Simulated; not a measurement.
# AlB5P6: a trial structure relaxed, part 3 of 4

Where does this trial cell of AlB5P6 go when cell and atoms are let free?

DFT PBE, scalar-relativistic, plane waves, PAW. Earlier steps stand in the parts before.

## Step 4: Another rough relaxation

The end of the coarse run is made exact in the group found at a tolerance of 0.06 Å and reduced to its primitive cell.

File input.yaml:

```yaml
crystal:
  lattice:
    - [5.7517816993, 0.0, 0.0]
    - [-2.8758908496, 4.9811890686, 0.0]
    - [0.0, 0.0, 5.4878641862]
  atoms:
    - { symbol: Al, position: [0.0, 0.0, 0.4988639855] }
    - { symbol: B, position: [0.6666666667, 0.3333333333, 0.4994120732] }
    - { symbol: B, position: [0.3333333333, 0.6666666667, 0.4994120732] }
    - { symbol: B, position: [0.3446822849, 0.3446822849, 0.001144775] }
    - { symbol: B, position: [0.0, 0.6553177151, 0.001144775] }
    - { symbol: B, position: [0.6553177151, 0.0, 0.001144775] }
    - { symbol: P, position: [0.6666666667, 0.3333333333, 0.8682613237] }
    - { symbol: P, position: [0.3333333333, 0.6666666667, 0.8682613237] }
    - { symbol: P, position: [0.0, 0.0, 0.9176784576] }
    - { symbol: P, position: [0.3775035772, 0.3775035772, 0.3648921461] }
    - { symbol: P, position: [0.0, 0.6224964228, 0.3648921461] }
    - { symbol: P, position: [0.6224964228, 0.0, 0.3648921461] }
basis:
  ecutwfc: 420
kpoints:
  mp_grid: { grid: [6, 6, 4] }
hamiltonian:
  xc: pbe
scf:
  occupations: { method: gaussian, width: 0.1 }
  lower_state_search: "off"
output:
  forces: true
  stress: true
  eigenvalues: true
relax:
  adjacent_minimum: "off"
  f_tol: 0.04
  max_steps: 70
  cell: { stress_tol: 0.4 }
```

Run with:

```
> dft run input.yaml --threads 1 --pin off --max-ram 2560MiB --backend cpu --events-out ev --progress --plain --runs-dir out
```

What it wrote:

```text
Warning: RAYON_NUM_THREADS=1 ignored (pool sized by the plan → 1); use --threads N
Engine: dft, aarch64-unknown-linux-gnu
Pseudopotentials: kind: paw
Pseudopotential: Al, paw, valence charge 3, recommended cutoff 420 eV (normal), Al.paw
Pseudopotential: B, paw, valence charge 3, recommended cutoff 420 eV (normal), B.paw
Pseudopotential: P, paw, valence charge 5, recommended cutoff 420 eV (normal), P.paw
Functional definition: PBE
  parameter kappa = 0.804
  parameter beta = 0.06672455060314922
  exchange = pbe_x(kappa = kappa, mu = beta*pi^2/3)
  correlation = pbe_c(beta = beta)
Crystal: 12 atoms, lattice volume = 157.231 Å³
Basis set: ecut = 420 eV, 3079 PW (Γ), exchange–correlation on 80×80×80 points (8 copies of the dense FFT grid, shifted against one another)
Bands: 36, of which v1, the nominal top of the filled ones, is band 24 counted from 1 (23 counted from 0)
Symmetry: 6 space group operations
Space group: P31m (ITA 157), of the structure as read, at distance tolerance 5.4e-5 Å
k-points: 24 of 144 (time reversal used)
Non-local potential: Al, projectors of the file, l = 0: 2, l = 1: 2, l = 2: 1
Non-local potential: B, projectors of the file, l = 0: 2, l = 1: 2, l = 2: 1
Non-local potential: P, projectors of the file, l = 0: 2, l = 1: 2, l = 2: 2
PAW form: soft (Blöchl's): semilocal exchange-correlation on the pseudo side does not see the compensation charge
PAW one-centre angular grid: Al, 110 points (default); XC on 64 Gauss nodes
PAW one-centre angular grid: B, 110 points (default); XC on 64 Gauss nodes
PAW one-centre angular grid: P, 110 points (default); XC on 64 Gauss nodes
Initial density: superposition of atomic densities (neutral atoms: chi_scale 0, normalization atom), corrected by the library's trained network
Initial wavefunctions: pseudopotential atomic-orbital guess
Functional: x = pbe(κ = 0.804, μ = 0.2195149727645171), c = pbe(β = 0.06672455060314922)
SCF iter   1: F=—  HF=-5855.006127 eV  |F-HF|=—  |Δ(HF+E_count)|=         —  Δρ=2.71e-3  dr2=2.95e-2  ethr=1.77e-3  ⟨swp⟩=9.1  Hψ=5038  notcnv=0  defer=2
preconditioner: auto → Resta (q_TF=auto, 2.239 Å⁻¹)  ε∞=5.2  [insulator: Δε(μ)=1.057 eV  Ē_g=10.060 eV  σ=0.100 eV  W_gap=1.00  n_scr=26 (ndim 8)  ℏωp=20.5 eV  f_vac=0.000  D(μ)=0.00/eV (n_scr^D=0)  ε∞_Penn≈5.2]
SCF iter   2: F=—  HF=-5855.001227 eV  |F-HF|=—  |Δ(HF+E_count)|=   4.90e-3  Δρ=1.38e-3  dr2=6.99e-3  ethr=6.15e-5  ⟨swp⟩=2.2  Hψ=1339  notcnv=0  defer=3
SCF iter   3: F=—  HF=-5855.000023 eV  |F-HF|=—  |Δ(HF+E_count)|=   1.20e-3  Δρ=3.60e-4  dr2=2.30e-4  ethr=1.46e-5  ⟨swp⟩=2.2  Hψ=1101  notcnv=0  defer=3
SCF iter   4: F=—  HF=-5855.000061 eV  |F-HF|=—  |Δ(HF+E_count)|=   3.79e-5  Δρ=1.06e-4  dr2=2.63e-5  ethr=4.79e-7  ⟨swp⟩=2.3  Hψ=1229  notcnv=0  defer=3
SCF iter   5: F=—  HF=-5855.000024 eV  |F-HF|=—  |Δ(HF+E_count)|=   3.70e-5  Δρ=2.33e-5  dr2=9.91e-7  ethr=5.47e-8  ⟨swp⟩=2.2  Hψ=1228  notcnv=0  defer=3
SCF iter   6: F=-5855.000025 eV  HF=-5855.000025 eV  |F-HF|=1.93e-8  |Δ(HF+E_count)|=   8.17e-7  Δρ=7.01e-6  dr2=9.87e-8  ethr=2.08e-10  ⟨swp⟩=12.2  Hψ=5097  notcnv=0
SCF 1 converged in 6 iterations: F = -5855.000025 eV  dr2 = 9.87e-8
relax step   1: F+E_penalty+E_count = -5855.00002510 eV  Δ(F+E_penalty+E_count) = +0.000e0 eV  max|allowed force component| = 2.321e-2 eV/Å  Δτ_max = 0.0000 Å  P = -0.003 GPa  Ω = 157.231 Å³  (6 SCF iters, dr2 threshold 1.00e-7 eV, accepted)
Initial density: handed on by an earlier stage of this run
Initial wavefunctions: pseudopotential atomic-orbital guess (no wavefunctions were taken with the density)
iter 1 solved again at ethr=4.22e-7 eV; its pass at ethr=3.10e-3 eV (dr2=2.03e-4 eV) is discarded
SCF iter   1: F=—  HF=-5855.000072 eV  |F-HF|=—  |Δ(HF+E_count)|=         —  Δρ=7.62e-6  dr2=1.11e-7  ethr=4.22e-7  ⟨swp⟩=3.7  Hψ=7497  notcnv=0
eigensolver tolerance schedule: the retry pair's looser diagonalisation over-reported the residual by 1820.99 of it (diagonalisation noise at 0.33 of the residual, at the tolerance the schedule requests for it); recorded, not acted on — ethr = c·dr2/N_el stays at c = 1.0e-1
preconditioner: auto → Resta (q_TF=auto, 2.239 Å⁻¹)  ε∞=5.2  [insulator: Δε(μ)=1.047 eV  Ē_g=10.058 eV  σ=0.100 eV  W_gap=1.00  n_scr=26 (ndim 8)  ℏωp=20.5 eV  f_vac=0.000  D(μ)=0.00/eV (n_scr^D=0)  ε∞_Penn≈5.2]
SCF iter   2: F=—  HF=-5855.000025 eV  |F-HF|=—  |Δ(HF+E_count)|=   4.71e-5  Δρ=3.34e-6  dr2=1.79e-8  ethr=2.32e-10  ⟨swp⟩=3.0  Hψ=1600  notcnv=0
SCF iter   3: F=-5855.000025 eV  HF=-5855.000025 eV  |F-HF|=4.23e-9  |Δ(HF+E_count)|=   1.36e-8  Δρ=1.47e-6  dr2=3.67e-9  ethr=1.60e-11  ⟨swp⟩=9.2  Hψ=3990  notcnv=0
SCF 2 converged in 3 iterations: F = -5855.000025 eV  dr2 = 3.67e-9
relax step   2: F+E_penalty+E_count = -5855.00002514 eV  Δ(F+E_penalty+E_count) = -3.999e-8 eV  max|allowed force component| = 2.320e-2 eV/Å  Δτ_max = 0.0000 Å  P = -0.003 GPa  Ω = 157.231 Å³  stress off target by 4.35e-2 GPa  SCF on the basis re-selected at this cell (its energy is not comparable with the rows above)  (3 SCF iters)
basis re-selected at this cell: Δ(F+E_penalty+E_count) = -3.999e-8 eV, ΔP = +0.000 GPa vs the last step (what re-selecting the basis moved, of the pressure what is left beyond the Pulay correction that the steps carried, after the strain that the cell walked since its last selection, with what the two solves' SCF thresholds leave and, on support functions, any second-order correction that the steps lacked; it is no measure of the basis error at this ecutwfc). This SCF's stress stands 4.35e-2 GPa from its target on what of the cell is left free (relax.cell.stress_tol is 4.00e-1 GPa) and its largest allowed force component is 2.32e-2 eV/Å (relax.f_tol is 4.00e-2 eV/Å): within both
SCF converged after 3 iterations
Free energy (F): -5855.000025 eV
Harris-Foulkes:  -5855.000025 eV  (|F-HF|=4.23e-9)
Internal energy: -5855.000025 eV  (E = F + TS)
E sigma→0 (E₀):  -5855.000025 eV
Fermi energy:    9.195508 eV
--- Per-component energies (eV) ---
  E_band       = 106.177138
  E_kinetic    = 694.445805
  E_local      = -461.253351  (includes V_loc(G=0)·N_el)
  E_nonlocal   = 270.303889
  E_hartree    = 127.302522
  E_xc         = -573.379747
  E_vxc        = -589.524529  (∫ρ·V_xc dr)
  E_paw        = -4276.730332  (= ΣΔE_a)
  E_vpaw       = -62.399413  (= ΣTr[D̂ρ^β])
  E_aug_tail   = 0.000001  (compensation charges beyond the density's cutoff)
  E_ewald      = -1635.688812
  E_smearing   = -0.000000  (= −TS)
  E_closure    = 0.000000  (closes the sum)
  Σ components = -5855.000025   (vs F -5855.000025, Δ=0.00e0)
--- Forces (eV/Å), atoms counted from 1 ---
  atom   1  Al     0.00000000    -0.00000000    -0.00463407
  atom   2  B     -0.00000000    -0.00000000    -0.00444596
  atom   3  B     -0.00000000    -0.00000000    -0.00444596
  atom   4  B     -0.00530795    -0.00919363     0.00255410
  atom   5  B     -0.00530795     0.00919363     0.00255410
  atom   6  B      0.01061589    -0.00000000     0.00255410
  atom   7  P     -0.00000000    -0.00000000    -0.01571678
  atom   8  P     -0.00000000    -0.00000000    -0.01571678
  atom   9  P     -0.00000000    -0.00000000     0.02320084
  atom  10  P     -0.00398718    -0.00690601     0.00469244
  atom  11  P     -0.00398718     0.00690601     0.00469244
  atom  12  P      0.00797437    -0.00000000     0.00469244
  max |Σ_I F_I| component: 1.91e-5 eV/Å
--- Stress (GPa, compression-positive) ---
        0.017201      -0.000000      -0.000000
       -0.000000       0.017201      -0.000000
       -0.000000      -0.000000      -0.043506
  P = ⅓ Tr σ = -0.0030 GPa (-0.030 kbar)
--- Band table (eV; the first three rows and the last of 24) ---
  k-point 0: bands = ["-6.4093", "-3.5522", "-2.7417", "-2.4899", "-2.4899", "-2.2516", "-0.0701", "0.7812", "1.2691", "1.2691", "1.8682", "1.8682", "3.4504", "3.5510", "3.8966", "3.8966", "4.2597", "4.2597", "4.6136", "6.6338", "6.6338", "8.1862", "8.6740", "8.6740", "9.8218", "9.8218", "11.0963", "11.3772", "11.3772", "11.7500", "14.1399", "14.1399", "14.5390", "14.9469", "15.0386", "15.2071"]
  k-point 1: bands = ["-6.1613", "-4.3145", "-2.6127", "-2.3852", "-2.3852", "-2.1594", "0.1679", "0.7444", "0.7444", "1.0935", "2.0188", "2.0188", "2.5738", "3.6519", "3.6519", "4.4894", "4.8994", "4.8994", "5.7607", "6.6675", "6.8098", "6.8098", "8.3004", "8.3004", "10.8450", "10.8450", "11.2676", "11.7845", "11.7845", "12.0769", "12.5041", "12.9420", "12.9420", "13.6818", "13.6818", "13.9343"]
  k-point 2: bands = ["-5.5619", "-5.2720", "-2.4505", "-2.2613", "-2.2613", "-2.0751", "-0.3298", "0.2976", "0.2976", "1.8688", "2.5091", "2.5091", "2.8948", "2.8948", "3.5557", "3.7995", "5.4332", "5.8183", "5.8183", "7.0618", "7.0618", "7.1449", "7.8749", "7.8749", "11.0036", "11.4744", "11.4744", "11.5422", "11.7981", "12.3028", "12.3028", "12.6087", "12.7227", "12.7227", "13.3271", "13.3271"]
  k-point 23: bands = ["-4.8153", "-4.8153", "-4.1044", "-3.0572", "-3.0572", "-2.3522", "0.8396", "0.8396", "1.5355", "2.7184", "2.7184", "2.9875", "2.9875", "3.1072", "3.7182", "4.8848", "5.2278", "5.2278", "6.0781", "6.0781", "6.2794", "6.9360", "7.1300", "7.1300", "10.1424", "10.1424", "10.2484", "11.5050", "11.5050", "11.7310", "11.9411", "11.9411", "12.2873", "13.5979", "13.8539", "13.8539"]
--- Relaxed structure (1 steps of the walk, 1 accepted, 1 SCFs on fresh bases) ---
  F+E_penalty+E_count = -5855.00002514 eV   max|allowed force component| = 2.320e-2 eV/Å   (the final SCF, on the basis selected at the relaxed cell)
  cell:  # Å, volume = 157.2312 Å³
    - [5.751781699290631, -2.8867466745757736e-11, 0.0]
    - [-2.8758908496203155, 4.981189068622547, 0.0]
    - [0.0, 0.0, 5.4878641862]
  atoms:
    - { symbol: Al, position: [0.0, 0.0, 0.49886398549999994] }
    - { symbol: B, position: [0.6666666666666666, 0.33333333333333326, 0.49941207319999986] }
    - { symbol: B, position: [0.33333333333333326, 0.6666666666666667, 0.49941207319999986] }
    - { symbol: B, position: [0.3446822849, 0.3446822849, 0.001144775] }
    - { symbol: B, position: [-5.551115123125783e-17, 0.6553177151, 0.001144775] }
    - { symbol: B, position: [0.6553177150999999, -8.077935669463161e-28, 0.001144775] }
    - { symbol: P, position: [0.6666666666666666, 0.33333333333333326, 0.8682613237] }
    - { symbol: P, position: [0.33333333333333326, 0.6666666666666667, 0.8682613237] }
    - { symbol: P, position: [0.0, 0.0, 0.9176784575999999] }
    - { symbol: P, position: [0.37750357719999994, 0.3775035772, 0.3648921461] }
    - { symbol: P, position: [-5.551115123125783e-17, 0.6224964228, 0.3648921461] }
    - { symbol: P, position: [0.6224964228, -8.077935669463161e-28, 0.3648921461] }
```

Wall time 27 s (1 thread of Arm Neoverse V2, shared host); peak memory 0.4 GiB.

Relaxation path:

| step | energy from step 1 (eV/cell) | largest force component (eV/Å) | pressure (GPa) | volume (Å³) |
| --- | --- | --- | --- | --- |
| 1 | 0.0000 | 0.0232 | 0.00 | 157.23 |
| 2 | 0.0000 | 0.0232 | 0.00 | 157.23 |

Step 1 is the start. Step 2 repeats the geometry before it on a plane-wave basis chosen anew for that cell, so its energy need not be comparable with the rows above.

|  | before | after | change |
| --- | --- | --- | --- |
| a (Å) | 5.752 | 5.752 | 0.0 % |
| b (Å) | 5.752 | 5.752 | 0.0 % |
| c (Å) | 5.488 | 5.488 | 0.0 % |
| volume (Å³/atom) | 13.10 | 13.10 | 0.0 % |
| shortest distance (Å) | 1.949 | 1.949 | 0.0 % |
| space group (0.01 Å) | P31m | P31m | same |

The run keeps the 6 symmetry operations of the start, so it could not have lowered the symmetry.

(Continued in part 4 of 4.)
